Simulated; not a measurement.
# TlPd3: response to strain

Aim: deform TlPd3 (equal xx and yy strain of +2 %) and compute stress, forces and field gradients with LAPW, PAW and all-electron datasets made for the crystal.

Program: an electronic-structure code. Level of theory: DFT PBEsol, scalar-relativistic. These are calculated values, not measurements.

### Step 1. Starting point

Symmetry: I4/mmm, No. 139, tetragonal system. The conventional cell has a = 4.146 Å, b = 4.146 Å, c = 7.497 Å, α = 90.00°, β = 90.00°, γ = 90.00°. Tl (site symmetry 4/mmm) has 12 Pd at 2.79 to 2.93 Å in its first shell of neighbours. Pd (site symmetry -4m2) has 4 Tl at 2.79 Å and 8 Pd at 2.79 to 2.93 Å in its first shell of neighbours. Around Pd (site symmetry 4/mmm) lie 8 Pd at 2.79 Å and 4 Tl at 2.93 Å.

As a file:

```
Tl Pd
1.0
    -2.07300    2.07300    3.74850
     2.07300   -2.07300    3.74850
     2.07300    2.07300   -3.74850
Tl Pd
1 3
Direct
  0.00000 0.00000 0.00000
  0.75000 0.25000 0.50000
  0.25000 0.75000 0.50000
  0.50000 0.50000 0.00000
```

Atoms are numbered in the order of the input: Tl1, Pd2, Pd3, Pd4.

### Step 2. The deformed structure

Space group I4/mmm before, I4/mmm after.

### Step 3. LAPW, all electrons

input.yaml

```yaml
crystal:
  lattice:
    - [-2.11446, 2.11446, 3.7485]
    - [2.11446, -2.11446, 3.7485]
    - [2.11446, 2.11446, -3.7485]
  atoms:
    - { symbol: Tl, position: [0.0, 0.0, 0.0] }
    - { symbol: Pd, position: [0.75, 0.25, 0.5] }
    - { symbol: Pd, position: [0.25, 0.75, 0.5] }
    - { symbol: Pd, position: [0.5, 0.5, 0.0] }
kpoints:
  mp_grid: { grid: [12, 12, 12] }
  band_path:
    path:
      - [0.0, 0.0, 0.0]
      - [0.0, 0.0, 0.5]
      - [0.25, 0.25, 0.25]
      - [0.0, 0.5, 0.0]
      - [0.0, 0.0, 0.0]
      - [0.5, 0.5, -0.5]
      - [0.3295470221, 0.6704529779, -0.3295470221]
      - [-0.3295470221, 0.3295470221, 0.3295470221]
      - [0.0, 0.0, 0.0]
    npoints: 5
scf:
  occupations: { method: fermi_dirac, width: 0.08 }
hamiltonian:
  xc: pbesol
  pseudopotentials: { kind: all_electron, lapw: { basis_error: 0.001 } }
output:
  forces: true
  stress: true
  eigenvalues: true
```

Command:

```console
$ dft run input.yaml --threads 1 --pin off --max-ram 4096MiB --backend cpu --events-out ev --progress --plain --runs-dir out
```

Standard output, shortened:

```text
LAPW: plane waves up to 8.206 Å⁻¹, error target 1.0e-3 eV per atom; small_component_spin mean_spin; Pd in spheres of 1.400 Å, 28 of its electrons in bands, Dirac shells []; Tl in spheres of 1.426 Å, 45 of its electrons in bands, Dirac shells []
[...]
Pseudopotentials: kind: all_electron
Pseudopotential: Tl, LAPW, valence charge 45, Koelling and Harmon's equation, gaussian nucleus
Pseudopotential: Pd, LAPW, valence charge 28, Koelling and Harmon's equation, gaussian nucleus
Functional definition: PBEsol
[...]
Crystal: 4 atoms, lattice volume = 67.037 Å³
Basis set: ecut = 256.55830999547635 eV, 621 PW (Γ), FFT grids on a1+a3, a2+a3, a3, exchange–correlation at level 2
Bands: 78, of which v1, the nominal top of the filled ones, is band 65 counted from 1 (64 counted from 0)
Symmetry: 16 space group operations
Space group: I4/mmm (ITA 139), of the structure as read, at distance tolerance 4.1e-5 Å
k-points: 163 of 1728
[...]
SCF iter   1: F=—  HF=-962353.763178 eV  |F-HF|=—  |Δ(HF+E_count)|=         —  Δρ=5.33e-2  dr2=2.12e0  ethr=1.64e-3  ⟨swp⟩=2.0  Hψ=77431  notcnv=0
[...]
the basis was enlarged: its passes take 412.2 KiB over the memory plan, 1 of 1 planned eigensolver slots
[...]
SCF iter  15: F=-962350.138250 eV  HF=-962350.138250 eV  |F-HF|=1.09e-8  |Δ(HF+E_count)|=   2.42e-8  Δρ=3.29e-6  dr2=9.75e-9  ethr=5.07e-11  ⟨swp⟩=2.0  Hψ=36699  notcnv=0
[...]
NSCF: frozen V_eff on 41 k-points
SCF converged after 15 iterations
Free energy (F): -962350.138250 eV
[...]
E sigma→0 (E₀):  -962350.120967 eV
Entropy (-TS):   -0.034566 eV (-8.642 meV/atom)
Fermi energy:    20.786841 eV
[...]
--- Forces (eV/Å), atoms counted from 1 ---
  atom   1  Tl     0.00000000     0.00000000    -0.00000000
  atom   2  Pd    -0.00000000     0.00000000     0.00000000
  atom   3  Pd    -0.00000000    -0.00000000     0.00000000
  atom   4  Pd     0.00000000     0.00000000     0.00000000
[...]
--- Stress (GPa, compression-positive) ---
       -6.153390       0.000000       0.000000
        0.000000      -6.153390       0.000000
        0.000000       0.000000      -5.300457
  P = ⅓ Tr σ = -5.8691 GPa (-58.691 kbar)
--- Band table (eV; the first three rows and the last of 163) ---
[...]
```

Wall time 6.4 min (1 thread of Arm Neoverse V2, shared host); peak memory 1.9 GiB.

This run gives: pressure -5.87 GPa; no gap.

### Step 4. PAW with frozen cores

input.yaml

```yaml
crystal:
  lattice:
    - [-2.11446, 2.11446, 3.7485]
    - [2.11446, -2.11446, 3.7485]
    - [2.11446, 2.11446, -3.7485]
  atoms:
    - { symbol: Tl, position: [0.0, 0.0, 0.0] }
    - { symbol: Pd, position: [0.75, 0.25, 0.5] }
    - { symbol: Pd, position: [0.25, 0.75, 0.5] }
    - { symbol: Pd, position: [0.5, 0.5, 0.0] }
kpoints:
  mp_grid: { grid: [12, 12, 12] }
scf:
  occupations: { method: fermi_dirac, width: 0.08 }
hamiltonian:
  xc: pbesol
  pseudopotentials: { kind: paw }
output:
  forces: true
  stress: true
  eigenvalues: true
  efg: { contact_densities: true }
```

Command:

```console
$ dft run input.yaml --threads 1 --pin off --max-ram 4096MiB --backend cpu --events-out ev --progress --plain --runs-dir out
```

Standard output, shortened:

```text
Pd, Tl: output.efg is read without spin–orbit coupling, which moves field gradients at and beside such atoms by some per cent and up to a factor of two; PAW files take it under magnetization.noncollinear and magnetization.spin_orbit
[...]
Pseudopotentials: kind: paw
Pseudopotential: Tl, paw, valence charge 13, recommended cutoff 420 eV (normal)
Pseudopotential: Pd, paw, valence charge 18, recommended cutoff 420 eV (normal)
[... 1 set-up line as earlier in the session ...]
[...]
Crystal: 4 atoms, lattice volume = 67.037 Å³
Basis set: ecut = 420 eV, 1281 PW (Γ), exchange–correlation on 72×72×72 points (8 copies of the dense FFT grid, shifted against one another)
Bands: 41, of which v1, the nominal top of the filled ones, is band 34 counted from 1 (33 counted from 0)
[... 2 set-up lines as earlier in the session ...]
[...]
--- Stress (GPa, compression-positive) ---
       -6.133062       0.000000       0.000000
        0.000000      -6.133062       0.000000
        0.000000       0.000000      -5.287897
  P = ⅓ Tr σ = -5.8513 GPa (-58.513 kbar)
--- PAW observables at the nuclei: V_zz in 10²¹ V/m², potentials from the cell's mean, atoms counted from 1 ---
  atom   1  Tl V_zz =    -3.101689   η = 0.0000   by run symmetry: allowed
            electrostatic potential = -17141.239089 V   contact ρ = 15264026.748003 e/Å³
  atom   2  Pd V_zz =    +2.451693   η = 0.0000   by run symmetry: allowed
            electrostatic potential = -7255.093040 V   contact ρ = 864326.503729 e/Å³
  atom   3  Pd V_zz =    +2.451693   η = 0.0000   by run symmetry: allowed
            electrostatic potential = -7255.093040 V   contact ρ = 864326.503729 e/Å³
  atom   4  Pd V_zz =    -3.243689   η = 0.0000   by run symmetry: allowed
            electrostatic potential = -7255.320261 V   contact ρ = 864330.531025 e/Å³
--- Band table (eV; the first three rows and the last of 163) ---
[...]
```

Wall time 22 s (1 thread of Arm Neoverse V2, shared host); peak memory 0.6 GiB.

Read from it: pressure -5.85 GPa; no gap; Vzz Tl1 -3.10 (η = 0.00), Pd2 2.45 (η = 0.00), Pd4 -3.24 (η = 0.00) (10²¹ V/m²).

### Step 5. All-electron PAW on datasets made for the crystal

Changes to input.yaml since step 4:

```diff
@@ -16,3 +16,3 @@
   xc: pbesol
-  pseudopotentials: { kind: paw }
+  pseudopotentials: { kind: all_electron, datasets: crystal }
 output:
```

Command:

```console
$ dft run input.yaml --threads 1 --pin off --max-ram 4096MiB --backend cpu --events-out ev --progress --plain --runs-dir out
```

Standard output, shortened:

```text
[...]
band count auto-derived: 28 (N_el = 43.0; filled up to band 22; 26 by the electrons, moments and atoms)
Pd, Tl: output.efg is read without spin–orbit coupling, which moves field gradients at and beside such atoms by some per cent and up to a factor of two; PAW files take it under magnetization.noncollinear and magnetization.spin_orbit
[...]
[... 1 set-up line as earlier in the session ...]
Pseudopotential: Tl, paw, valence charge 21, recommended cutoff 280 eV (normal), Koelling and Harmon's equation, gaussian nucleus
Pseudopotential: Pd, paw, valence charge 18, recommended cutoff 280 eV (normal), Koelling and Harmon's equation, gaussian nucleus
[... 1 set-up line as earlier in the session ...]
[...]
Crystal: 4 atoms, lattice volume = 67.037 Å³
Basis set: ecut = 280 eV, 739 PW (Γ), exchange–correlation on 54×54×54 points (8 copies of the dense FFT grid, shifted against one another)
[...]
       -0.000000      -6.152036      -0.000000
        0.000000      -0.000000      -5.297721
  P = ⅓ Tr σ = -5.8673 GPa (-58.673 kbar)
  It holds what live shells' own plane waves past their cutoff add
--- PAW observables at the nuclei: V_zz in 10²¹ V/m², potentials from the cell's mean, atoms counted from 1 ---
  atom   1  Tl V_zz =    -2.998304   η = 0.0000   by run symmetry: allowed
            electrostatic potential = -17138.256490 V   contact ρ = 15253809.507944 e/Å³
  atom   2  Pd V_zz =    +2.433730   η = 0.0000   by run symmetry: allowed
            electrostatic potential = -7253.252633 V   contact ρ = 864328.583959 e/Å³
  atom   3  Pd V_zz =    +2.433730   η = 0.0000   by run symmetry: allowed
            electrostatic potential = -7253.252633 V   contact ρ = 864328.583959 e/Å³
  atom   4  Pd V_zz =    -3.270794   η = 0.0000   by run symmetry: allowed
            electrostatic potential = -7253.476071 V   contact ρ = 864332.626086 e/Å³
--- Band table (eV; the first three rows and the last of 163) ---
[... band rows left out ...]
[...]
```

It took 53 s on 1 thread of Arm Neoverse V2, shared host; peak memory 1.1 GiB.

In short: pressure -5.87 GPa; no gap; Vzz Tl1 -3.00 (η = 0.00), Pd2 2.43 (η = 0.00), Pd4 -3.27 (η = 0.00) (10²¹ V/m²).

### Step 6. Stress and forces compared

Stress (GPa, compression positive):

```csv
method,xx,yy,zz,yz,xz,xy
LAPW,-6.15,-6.15,-5.30,0.00,0.00,0.00
PAW,-6.13,-6.13,-5.29,0.00,0.00,0.00
crystal datasets,-6.15,-6.15,-5.30,0.00,0.00,0.00
```

| method | pressure (GPa) | Vzz Tl1 (10²¹ V/m²) | Vzz Pd2 (10²¹ V/m²) | Vzz Pd4 (10²¹ V/m²) | SCF cycles, by the record's count |
| --- | --- | --- | --- | --- | --- |
| LAPW | -5.87 | – | – | – | 15 |
| PAW | -5.85 | -3.10 | 2.45 | -3.24 | 7 |
| crystal datasets | -5.87 | -3.00 | 2.43 | -3.27 | 11 |

### Step 7. Summary of results

| quantity | value |
| --- | --- |
| pressure | LAPW -5.87, PAW -5.85, crystal datasets -5.87 GPa |
| largest shear or deviatoric stress (LAPW) | 0.57 GPa |

The largest part of the stress beyond the pressure is 0.57 GPa in size, in the zz component; the atoms are carried along and not relaxed. No run of the undeformed cell stands beside it, so pressure and stress hold what the given cell had before the change, as far as its symmetry allows. PAW: stress within 0.03 GPa of LAPW. Crystal datasets: stress within 0.01 GPa of LAPW. Spin-orbit coupling is left out, though the cell holds Tl; in elements this heavy it can shift bands and gaps by tenths of an eV.
